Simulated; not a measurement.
**SnN₄H₈: one molecule under many settings**

How do the results and run time of SnN₄H₈ respond when the settings are drawn wide?

The runs use an electronic-structure code, Gaussian basis; the settings change from run to run.

## Step 1: The relaxed structure

The structure was relaxed beforehand with PBE0-D4 in a triple-zeta def2 set. Sn takes a core potential in def2 sets; no spin-orbit term is included.

SMILES `[NH2][Sn]([NH2])([NH2])[NH2]`, 13 atoms, charge 0, spin multiplicity 1.

Atoms are counted from 1 here; the program's logs count them from 0.

Bond lengths: N1–Sn2 2.019 Å, N1–H6 1.011 Å, N1–H7 1.011 Å, Sn2–N3 2.019 Å, Sn2–N4 2.019 Å, Sn2–N5 2.019 Å, N3–H8 1.011 Å, N3–H9 1.011 Å, N4–H10 1.011 Å, N4–H11 1.011 Å, N5–H12 1.011 Å, N5–H13 1.011 Å. Angles: Sn2–N1–H6 114.2°, Sn2–N1–H7 114.2°, H6–N1–H7 108.4°, N1–Sn2–N3 102.5°, N1–Sn2–N4 124.5°, N1–Sn2–N5 102.5°, N3–Sn2–N4 102.5°, N3–Sn2–N5 124.5°, N4–Sn2–N5 102.5°, Sn2–N3–H8 114.2°, Sn2–N3–H9 114.2°, H8–N3–H9 108.4°, Sn2–N4–H10 114.2°, Sn2–N4–H11 114.2°, H10–N4–H11 108.4°, Sn2–N5–H12 114.2°, Sn2–N5–H13 114.2°, H12–N5–H13 108.4°.

## Step 2: r2SCANh/def2-SVP

This run has charge +1, multiplicity 2, atoms shaken by 0.08 Å, D4 dispersion, high accuracy.

in.yaml

```yaml
crystal:
  periodic: [false, false, false]
  atoms:
    - {symbol: N, position_ang: [-1.983302, 0.147885, 0.367343]}
    - {symbol: Sn, position_ang: [-0.005934, 0.069117, -0.061510]}
    - {symbol: N, position_ang: [0.329171, -1.731959, 1.068905]}
    - {symbol: N, position_ang: [0.984353, -0.407498, -1.614364]}
    - {symbol: N, position_ang: [0.737717, 1.921460, 0.465882]}
    - {symbol: H, position_ang: [-2.390787, 0.878276, -0.366085]}
    - {symbol: H, position_ang: [-2.531753, -0.530861, 0.026246]}
    - {symbol: H, position_ang: [1.288489, -1.955526, 1.258798]}
    - {symbol: H, position_ang: [-0.092235, -1.548776, 2.088763]}
    - {symbol: H, position_ang: [0.656960, -1.279630, -2.137420]}
    - {symbol: H, position_ang: [0.698980, 0.333746, -2.488271]}
    - {symbol: H, position_ang: [0.259586, 2.168202, 1.437455]}
    - {symbol: H, position_ang: [1.455169, 1.841676, 0.395847]}
basis:
  gaussian: {orbitals: def2-SVP}
total_charge: 1
magnetization: {spin_polarized: true, initial_magnetization: 1}
hamiltonian: {xc: {name: r2SCANh}, dispersion: d4}
accuracy: high
output: {forces: true}
```

The run is started by

```
> dft run in.yaml --threads 2 --pin off --events-out ev --progress --plain --max-ram 32768MiB --backend cpu
```

Log (excerpt; [...] marks lines left out):

```text
Functional definition: r2SCANh
  name "r2SCANh"
  cite "Bursch, Neugebauer, Ehlert & Grimme, J. Chem. Phys. 156, 134105 (2022) doi:10.1063/5.0086040"
  cite "Furness, Kaplan, Ning, Perdew & Sun, J. Phys. Chem. Lett. 11, 8208 (2020) doi:10.1021/acs.jpclett.0c02405"
  cite "Furness, Kaplan, Ning, Perdew & Sun, J. Phys. Chem. Lett. 11, 9248 (2020) doi:10.1021/acs.jpclett.0c03077"
  parent r2scan
[...]
3026 factors; integrals over basis functions are off by at most 1.5e-8 eV
[...]
mean field -11901.39808210 eV, -437.3683124598 hartree, gradient 3.5e-8 eV, S^2 0.783561; 4 other end points of the search recorded, 0 dependent functions left out
[...]
reference -11901.39808485 eV, -437.3683125610 hartree; 29, 28 occupied and 93, 94 virtual orbitals, 3026 factors
Total energy: -11901.46574192 eV, -437.3707989123 hartree
Atom 0 at    -1.983302     0.147885     0.367343 Å, force     1.164814     5.933590    -0.977730 eV/Å
Atom 1 at    -0.005934     0.069117    -0.061510 Å, force    -2.324408     0.380664     1.185362 eV/Å
Atom 2 at     0.329171    -1.731959     1.068905 Å, force    -1.459107     2.002768     3.326037 eV/Å
Atom 3 at     0.984353    -0.407498    -1.614364 Å, force    -0.487128     0.621865    -7.058880 eV/Å
Atom 4 at     0.737717     1.921460     0.465882 Å, force   -39.016630     2.446027     5.967926 eV/Å
Atom 5 at    -2.390787     0.878276    -0.366085 Å, force     1.219367    -0.922674     2.203626 eV/Å
Atom 6 at    -2.531753    -0.530861     0.026246 Å, force    -2.394284    -4.639476    -1.173707 eV/Å
Atom 7 at     1.288489    -1.955526     1.258798 Å, force     1.120109    -0.775859    -0.008835 eV/Å
Atom 8 at    -0.092235    -1.548776     2.088763 Å, force     0.764052    -1.005246    -2.573012 eV/Å
Atom 9 at     0.656960    -1.279630    -2.137420 Å, force     0.685050     0.952721     1.308061 eV/Å
Atom 10 at     0.698980     0.333746    -2.488271 Å, force     1.412403    -2.157138     3.165388 eV/Å
Atom 11 at     0.259586     2.168202     1.437455 Å, force     2.133180    -0.079341    -2.715996 eV/Å
Atom 12 at     1.455169     1.841676     0.395847 Å, force    37.182582    -2.757900    -2.648241 eV/Å
Dipole moment:     0.101424    -0.232603     0.260340 e Å
```

It took 43 s on 2 threads of AMD EPYC 7R13, shared host; peak memory 1.1 GiB.

Largest force 39.546 eV/Å, ⟨S²⟩ 0.784.

## Step 3: B3LYP/def2-SVP

Set apart from the defaults: density fitting with def2-universal-jkfit, D3(BJ) dispersion, relativity set to none, high accuracy.

in.yaml

```yaml
crystal:
  periodic: [false, false, false]
  atoms:
    - {symbol: N, position_ang: [-2.000004, 0.174404, 0.195048]}
    - {symbol: Sn, position_ang: [0.001648, -0.002705, 0.001112]}
    - {symbol: N, position_ang: [0.407227, -1.634272, 1.118723]}
    - {symbol: N, position_ang: [0.949819, -0.412899, -1.733320]}
    - {symbol: N, position_ang: [0.649310, 1.862020, 0.424077]}
    - {symbol: H, position_ang: [-2.401690, 0.935100, -0.336660]}
    - {symbol: H, position_ang: [-2.513161, -0.670108, -0.019855]}
    - {symbol: H, position_ang: [1.390590, -1.863604, 1.175114]}
    - {symbol: H, position_ang: [0.034951, -1.595435, 2.058217]}
    - {symbol: H, position_ang: [0.717170, -1.313889, -2.129285]}
    - {symbol: H, position_ang: [0.826635, 0.290843, -2.449048]}
    - {symbol: H, position_ang: [0.302584, 2.232235, 1.299005]}
    - {symbol: H, position_ang: [1.655422, 1.963610, 0.411771]}
basis:
  gaussian: {orbitals: def2-SVP, fitting: {mean_field: def2-universal-jkfit}}
hamiltonian: {xc: {name: B3LYP}, dispersion: d3bj, pseudopotentials: {relativity: none}}
accuracy: high
output: {forces: true}
```

The command is unchanged.

Log (excerpt; [...] marks lines left out):

```text
Functional definition: B3LYP
  name "B3LYP"
  cite "Stephens, Devlin, Chabalowski & Frisch, J. Phys. Chem. 98, 11623 (1994) doi:10.1021/j100096a001"
  cite "Becke, Phys. Rev. A 38, 3098 (1988) doi:10.1103/PhysRevA.38.3098"
  cite "Lee, Yang & Parr, Phys. Rev. B 37, 785 (1988) doi:10.1103/PhysRevB.37.785"
  cite "Vosko, Wilk & Nusair, Can. J. Phys. 58, 1200 (1980) doi:10.1139/p80-159"
[...]
670 factors; integrals over basis functions are off by at most 1.8e-1 eV
[...]
mean field -11919.31832908 eV, -438.0268693895 hartree, gradient 5.8e-8 eV, S^2 0.000000; 0 other end points of the search recorded, 0 dependent functions left out
[...]
reference -11919.31837505 eV, -438.0268710789 hartree; 29, 29 occupied and 93, 93 virtual orbitals, 670 factors
Total energy: -11919.79888786 eV, -438.0445295990 hartree
[...]
Atom 3 at     0.949819    -0.412899    -1.733320 Å, force     0.347488    -0.041828    -0.091927 eV/Å
Atom 4 at     0.649310     1.862020     0.424077 Å, force    -0.040920     0.322726    -0.158383 eV/Å
Atom 5 at    -2.401690     0.935100    -0.336660 Å, force    -0.148875     0.261577    -0.182412 eV/Å
Atom 6 at    -2.513161    -0.670108    -0.019855 Å, force    -0.187336    -0.288923    -0.073706 eV/Å
Atom 7 at     1.390590    -1.863604     1.175114 Å, force     0.338787    -0.086840     0.026038 eV/Å
Atom 8 at     0.034951    -1.595435     2.058217 Å, force    -0.124634     0.005115     0.328575 eV/Å
Atom 9 at     0.717170    -1.313889    -2.129285 Å, force    -0.075766    -0.311809    -0.145889 eV/Å
Atom 10 at     0.826635     0.290843    -2.449048 Å, force    -0.037971     0.239512    -0.255947 eV/Å
Atom 11 at     0.302584     2.232235     1.299005 Å, force    -0.114457     0.136535     0.302102 eV/Å
Atom 12 at     1.655422     1.963610     0.411771 Å, force     0.348895     0.044418    -0.000974 eV/Å
Dipole moment:     0.000028     0.000030     0.000007 e Å
```

Run time: 4.1 s. Hardware: 2 threads of AMD EPYC 7R13, shared host; peak memory 0.28 GiB.

Largest force 0.362 eV/Å, dipole 0.00 D.

## Step 4: PBEsol/def2-TZVPD

Set apart from the defaults: atoms shaken by 0.03 Å, D3(BJ) with three-body dispersion, the search for lower states set to full.

in.yaml

```yaml
crystal:
  periodic: [false, false, false]
  atoms:
    - {symbol: N, position_ang: [-1.955456, 0.152255, 0.212261]}
    - {symbol: Sn, position_ang: [-0.018840, -0.013689, -0.043391]}
    - {symbol: N, position_ang: [0.420369, -1.639367, 1.090921]}
    - {symbol: N, position_ang: [0.977917, -0.422017, -1.766095]}
    - {symbol: N, position_ang: [0.632732, 1.877058, 0.393126]}
    - {symbol: H, position_ang: [-2.402719, 0.921656, -0.324934]}
    - {symbol: H, position_ang: [-2.548497, -0.694793, -0.000873]}
    - {symbol: H, position_ang: [1.397081, -1.873174, 1.184482]}
    - {symbol: H, position_ang: [0.012160, -1.570736, 2.071871]}
    - {symbol: H, position_ang: [0.723526, -1.283372, -2.138256]}
    - {symbol: H, position_ang: [0.758282, 0.311171, -2.506073]}
    - {symbol: H, position_ang: [0.301657, 2.192144, 1.301085]}
    - {symbol: H, position_ang: [1.647918, 1.955639, 0.410695]}
basis:
  gaussian: {orbitals: def2-TZVPD}
hamiltonian: {xc: {name: PBEsol}, dispersion: d3bjatm}
scf: {lower_state_search: full}
output: {forces: true}
```

The run is started by

```
> dft run in.yaml --threads 2 --pin off --events-out ev --progress --plain --max-ram 32768MiB --backend cuda --devices 0, --max-vram 18GiB
```

Log (excerpt; [...] marks lines left out):

```text
Functional definition: PBEsol
  name "PBEsol"
  cite "Perdew et al., Phys. Rev. Lett. 100, 136406 (2008) doi:10.1103/PhysRevLett.100.136406"
  cite "Perdew, Burke & Ernzerhof, Phys. Rev. Lett. 77, 3865 (1996) doi:10.1103/PhysRevLett.77.3865"
  parent pbesol
[...]
1528 factors; their error is unknown
[...]
mean field -11888.52242372 eV, -436.8951407418 hartree, gradient 4.9e-5 eV, S^2 0.000000; 0 other end points of the search recorded, 0 dependent functions left out
[...]
reference -11888.52249248 eV, -436.8951432688 hartree; 29, 29 occupied and 247, 247 virtual orbitals, 1528 factors
Total energy: -11888.63805014 eV, -436.8993899345 hartree
Atom 0 at    -1.955456     0.152255     0.212261 Å, force    -2.568441    -0.322424    -0.501054 eV/Å
Atom 1 at    -0.018840    -0.013689    -0.043391 Å, force     1.539624     0.034552     0.103971 eV/Å
[...]
Atom 3 at     0.977917    -0.422017    -1.766095 Å, force     0.328261     3.298243    -0.140513 eV/Å
Atom 4 at     0.632732     1.877058     0.393126 Å, force    -0.205191    -0.200711    -0.315573 eV/Å
Atom 5 at    -2.402719     0.921656    -0.324934 Å, force     0.375024    -0.317613     0.360268 eV/Å
Atom 6 at    -2.548497    -0.694793    -0.000873 Å, force     0.858875     0.813544     0.303096 eV/Å
Atom 7 at     1.397081    -1.873174     1.184482 Å, force     0.630744    -0.040150     0.008738 eV/Å
Atom 8 at     0.012160    -1.570736     2.071871 Å, force     0.587920    -0.078788    -1.384067 eV/Å
Atom 9 at     0.723526    -1.283372    -2.138256 Å, force    -0.655977    -2.324665    -0.999000 eV/Å
Atom 10 at     0.758282     0.311171    -2.506073 Å, force     0.341543    -0.983221     0.992051 eV/Å
Atom 11 at     0.301657     2.192144     1.301085 Å, force    -0.181263     0.092632     0.295994 eV/Å
Atom 12 at     1.647918     1.955639     0.410695 Å, force     0.257480    -0.053561    -0.076564 eV/Å
Dipole moment:    -0.121025    -0.019214    -0.006482 e Å
```

Run time: 6 s. Hardware: 1 × H100 (card shared with other runs) with 2 threads of AMD EPYC 7R13, shared host; peak host memory 0.83 GiB.

Largest force 3.318 eV/Å, dipole 0.59 D.

## Step 5: MP2/def2-SVP

Set apart from the defaults: coordinates scaled by 1.05, a grid of angular degree 47, correlated electrons set to outside_noble_gas.

in.yaml

```yaml
crystal:
  periodic: [false, false, false]
  atoms:
    - {symbol: N, position_ang: [-2.100005, 0.183125, 0.204801]}
    - {symbol: Sn, position_ang: [0.001730, -0.002840, 0.001168]}
    - {symbol: N, position_ang: [0.427588, -1.715986, 1.174659]}
    - {symbol: N, position_ang: [0.997310, -0.433544, -1.819986]}
    - {symbol: N, position_ang: [0.681775, 1.955121, 0.445280]}
    - {symbol: H, position_ang: [-2.521774, 0.981855, -0.353493]}
    - {symbol: H, position_ang: [-2.638819, -0.703613, -0.020848]}
    - {symbol: H, position_ang: [1.460119, -1.956785, 1.233869]}
    - {symbol: H, position_ang: [0.036698, -1.675207, 2.161128]}
    - {symbol: H, position_ang: [0.753029, -1.379584, -2.235749]}
    - {symbol: H, position_ang: [0.867966, 0.305385, -2.571500]}
    - {symbol: H, position_ang: [0.317713, 2.343847, 1.363956]}
    - {symbol: H, position_ang: [1.738193, 2.061790, 0.432360]}
basis:
  gaussian: {orbitals: def2-SVP, final_grid: {core_spheres: 20, valence_spheres: 16, degree: 47}}
hamiltonian: {xc: {name: HF}}
correlation: {method: mp2, electrons: outside_noble_gas}
output: {forces: true}
```

The run is started by

```
> dft run in.yaml --threads 2 --pin off --events-out ev --progress --plain --max-ram 32768MiB --backend cpu
```

Log (excerpt; [...] marks lines left out):

```text
Functional definition: HF
  name "HF"
  cite "Fock, Z. Phys. 61, 126 (1930) doi:10.1007/BF01340294"
  parent pbe
[...]
1333 factors; integrals over basis functions are off by at most 1.3e-3 eV
[...]
mean field -11853.41756938 eV, -435.6050611397 hartree, gradient 1.2e-6 eV, S^2 0.000000; 0 other end points of the search recorded, 0 dependent functions left out
13 core orbitals not correlated: weight in the atoms' cores, before any rotation towards them, 0.988 or more for the frozen orbitals, at most 0.010 for the correlated occupied ones
reference -11853.41756938 eV, -435.6050611397 hartree; 16, 16 occupied and 93, 93 virtual orbitals, 1333 factors
second order -21.71573537 eV of doubles, -0.00000000 eV of singles
[...]
Total energy: -11875.13330475 eV, -436.4030996951 hartree
Atom 0 at    -2.100005     0.183125     0.204801 Å, force    -0.241039    -0.180748    -1.001229 eV/Å
[...]
Atom 3 at     0.997310    -0.433544    -1.819986 Å, force    -0.853662    -0.061292    -0.599905 eV/Å
Atom 4 at     0.681775     1.955121     0.445280 Å, force     0.523678    -0.241496     0.872962 eV/Å
Atom 5 at    -2.521774     0.981855    -0.353493 Å, force     0.714373    -1.359831     0.751987 eV/Å
Atom 6 at    -2.638819    -0.703613    -0.020848 Å, force     0.908330     1.435026     0.200476 eV/Å
Atom 7 at     1.460119    -1.956785     1.233869 Å, force    -1.628334     0.526166    -0.006689 eV/Å
Atom 8 at     0.036698    -1.675207     2.161128 Å, force     0.733121     0.059247    -1.544466 eV/Å
Atom 9 at     0.753029    -1.379584    -2.235749 Å, force     0.235015     1.569436     0.636645 eV/Å
Atom 10 at     0.867966     0.305385    -2.571500 Å, force     0.044634    -1.223872     1.193113 eV/Å
Atom 11 at     0.317713     2.343847     1.363956 Å, force     0.674030    -0.737294    -1.389437 eV/Å
Atom 12 at     1.738193     2.061790     0.432360 Å, force    -1.681840    -0.269598     0.156307 eV/Å
Dipole moment:     0.000033     0.000028     0.000007 e Å
```

It took 4.2 s on 2 threads of AMD EPYC 7R13, shared host; peak memory 0.48 GiB.

Largest force 1.711 eV/Å, dipole 0.00 D.

## Step 6: SVWN5/ANO-RCC-VTZP

Set apart from the defaults: atoms shaken by 0.03 Å.

in.yaml

```yaml
crystal:
  periodic: [false, false, false]
  atoms:
    - {symbol: N, position_ang: [-2.037199, 0.178864, 0.226529]}
    - {symbol: Sn, position_ang: [0.010844, -0.027658, -0.009355]}
    - {symbol: N, position_ang: [0.470870, -1.657585, 1.113888]}
    - {symbol: N, position_ang: [0.968520, -0.412908, -1.694246]}
    - {symbol: N, position_ang: [0.628030, 1.836637, 0.389338]}
    - {symbol: H, position_ang: [-2.387435, 0.951794, -0.356155]}
    - {symbol: H, position_ang: [-2.536217, -0.631931, 0.012481]}
    - {symbol: H, position_ang: [1.360025, -1.919462, 1.266213]}
    - {symbol: H, position_ang: [0.064026, -1.601984, 2.037507]}
    - {symbol: H, position_ang: [0.667956, -1.277428, -2.133348]}
    - {symbol: H, position_ang: [0.855568, 0.241237, -2.442791]}
    - {symbol: H, position_ang: [0.293069, 2.289169, 1.352312]}
    - {symbol: H, position_ang: [1.660160, 1.960590, 0.476981]}
basis:
  gaussian: {orbitals: ANO-RCC-VTZP}
hamiltonian: {xc: {name: SVWN5}}
output: {forces: true}
```

The run is started by

```
> dft run in.yaml --threads 2 --pin off --events-out ev --progress --plain --max-ram 32768MiB --backend cuda --devices 0, --max-vram 18GiB
```

Log (excerpt; [...] marks lines left out):

```text
Functional definition: SVWN5
  name "SVWN5"
  cite "Dirac, Proc. Camb. Phil. Soc. 26, 376 (1930) doi:10.1017/S0305004100016108"
  cite "Slater, Phys. Rev. 81, 385 (1951) doi:10.1103/PhysRev.81.385"
  cite "Vosko, Wilk & Nusair, Can. J. Phys. 58, 1200 (1980) doi:10.1139/p80-159"
[...]
2054 factors; their error is unknown
[...]
mean field -173955.61130261 eV, -6392.7508040225 hartree, gradient 3.4e-6 eV, S^2 0.000000; 0 other end points of the search recorded, 0 dependent functions left out
[...]
reference -173955.61138981 eV, -6392.7508072272 hartree; 43, 43 occupied and 257, 257 virtual orbitals, 2054 factors
Total energy: -173955.61138981 eV, -6392.7508072272 hartree
Relativity: scalar
Atom 0 at    -2.037199     0.178864     0.226529 Å, force     1.944566     1.962354     0.293652 eV/Å
Atom 1 at     0.010844    -0.027658    -0.009355 Å, force    -0.833719    -0.161489     0.977839 eV/Å
[...]
Atom 3 at     0.968520    -0.412908    -1.694246 Å, force     0.319046    -0.701772    -0.295999 eV/Å
Atom 4 at     0.628030     1.836637     0.389338 Å, force     0.175667     1.859094     2.771226 eV/Å
Atom 5 at    -2.387435     0.951794    -0.356155 Å, force     0.092684    -0.217495     0.161003 eV/Å
Atom 6 at    -2.536217    -0.631931     0.012481 Å, force    -1.141869    -1.893010    -0.523701 eV/Å
Atom 7 at     1.360025    -1.919462     1.266213 Å, force     4.460236    -1.053534     0.172902 eV/Å
Atom 8 at     0.064026    -1.601984     2.037507 Å, force    -0.549129     0.063325     0.380122 eV/Å
Atom 9 at     0.667956    -1.277428    -2.133348 Å, force     0.011668    -0.629851     0.165023 eV/Å
Atom 10 at     0.855568     0.241237    -2.442791 Å, force    -0.029916     1.115233    -0.484003 eV/Å
Atom 11 at     0.293069     2.289169     1.352312 Å, force     0.447786    -1.367178    -2.466822 eV/Å
Atom 12 at     1.660160     1.960590     0.476981 Å, force    -0.610562    -0.331309    -0.382594 eV/Å
Dipole moment:     0.009371     0.007131    -0.035349 e Å
```

It took 9 s on 1 × H100 (card shared with other runs) with 2 threads of AMD EPYC 7R13, shared host; peak host memory 1.1 GiB.

Largest force 4.586 eV/Å, dipole 0.18 D.

## Step 7: B97M-V/x2c-TZVPPall

Set apart from the defaults: unrestricted orbitals.

in.yaml

```yaml
crystal:
  periodic: [false, false, false]
  atoms:
    - {symbol: N, position_ang: [-2.000004, 0.174404, 0.195048]}
    - {symbol: Sn, position_ang: [0.001648, -0.002705, 0.001112]}
    - {symbol: N, position_ang: [0.407227, -1.634272, 1.118723]}
    - {symbol: N, position_ang: [0.949819, -0.412899, -1.733320]}
    - {symbol: N, position_ang: [0.649310, 1.862020, 0.424077]}
    - {symbol: H, position_ang: [-2.401690, 0.935100, -0.336660]}
    - {symbol: H, position_ang: [-2.513161, -0.670108, -0.019855]}
    - {symbol: H, position_ang: [1.390590, -1.863604, 1.175114]}
    - {symbol: H, position_ang: [0.034951, -1.595435, 2.058217]}
    - {symbol: H, position_ang: [0.717170, -1.313889, -2.129285]}
    - {symbol: H, position_ang: [0.826635, 0.290843, -2.449048]}
    - {symbol: H, position_ang: [0.302584, 2.232235, 1.299005]}
    - {symbol: H, position_ang: [1.655422, 1.963610, 0.411771]}
basis:
  gaussian: {orbitals: x2c-TZVPPall}
magnetization: {spin_polarized: true, initial_magnetization: 0}
hamiltonian: {xc: {name: B97M-V}}
output: {forces: true}
```

Same command.

Log (excerpt; [...] marks lines left out):

```text
Functional definition: B97M-V
  name "B97M-V"
  cite "Mardirossian & Head-Gordon, J. Chem. Phys. 142, 074111 (2015) doi:10.1063/1.4907719"
  cite "Becke, J. Chem. Phys. 107, 8554 (1997) doi:10.1063/1.475007"
  cite "Vydrov & Van Voorhis, J. Chem. Phys. 133, 244103 (2010) doi:10.1063/1.3521275"
  # Of w^i u^j: cxij and so on, Table III.
[...]
  gx(w, u) = cx00 + cx01*u + cx02*u^2 + (cx10 + cx11*u)*w
  gss(w, u) = css00 + css02*u^2 + css10*w + (css32*w^3 + css42*w^4)*u^2
  gos(w, u) = cos00 + cos01*u + cos03*u^3 + cos10*w + cos32*w^3*u^2
[...]
      + integral(e_c_pw_mod_opposite_spin*gos(b97_w_opposite, b97_u_opposite)) + vv10(b, c)
1660 factors; their error is unknown
[...]
mean field -174142.65528881 eV, -6399.6245437324 hartree, gradient 3.4e-5 eV, S^2 0.000000; 0 other end points of the search recorded, 0 dependent functions left out
[...]
Atom 3 at     0.949819    -0.412899    -1.733320 Å, force     0.155252    -0.067179    -0.284621 eV/Å
Atom 4 at     0.649310     1.862020     0.424077 Å, force     0.106501     0.306446     0.071169 eV/Å
Atom 5 at    -2.401690     0.935100    -0.336660 Å, force     0.034942    -0.208888     0.059510 eV/Å
Atom 6 at    -2.513161    -0.670108    -0.019855 Å, force     0.063756     0.209155    -0.022874 eV/Å
Atom 7 at     1.390590    -1.863604     1.175114 Å, force    -0.199558     0.059965     0.073780 eV/Å
Atom 8 at     0.034951    -1.595435     2.058217 Å, force     0.154915    -0.009804    -0.156445 eV/Å
Atom 9 at     0.717170    -1.313889    -2.129285 Å, force     0.012460     0.218865     0.010025 eV/Å
Atom 10 at     0.826635     0.290843    -2.449048 Å, force    -0.015765    -0.198127     0.092942 eV/Å
Atom 11 at     0.302584     2.232235     1.299005 Å, force     0.150439    -0.070779    -0.145643 eV/Å
Atom 12 at     1.655422     1.963610     0.411771 Å, force    -0.202418    -0.000865     0.086556 eV/Å
Dipole moment:     0.000035     0.000022    -0.000001 e Å
```

Wall time 14 s (1 × H100 (card shared with other runs) with 2 threads of AMD EPYC 7R13, shared host); peak host memory 1.1 GiB.

Largest force 0.332 eV/Å, dipole 0.00 D, ⟨S²⟩ 0.000.

(Continued in part 2 of 2.)
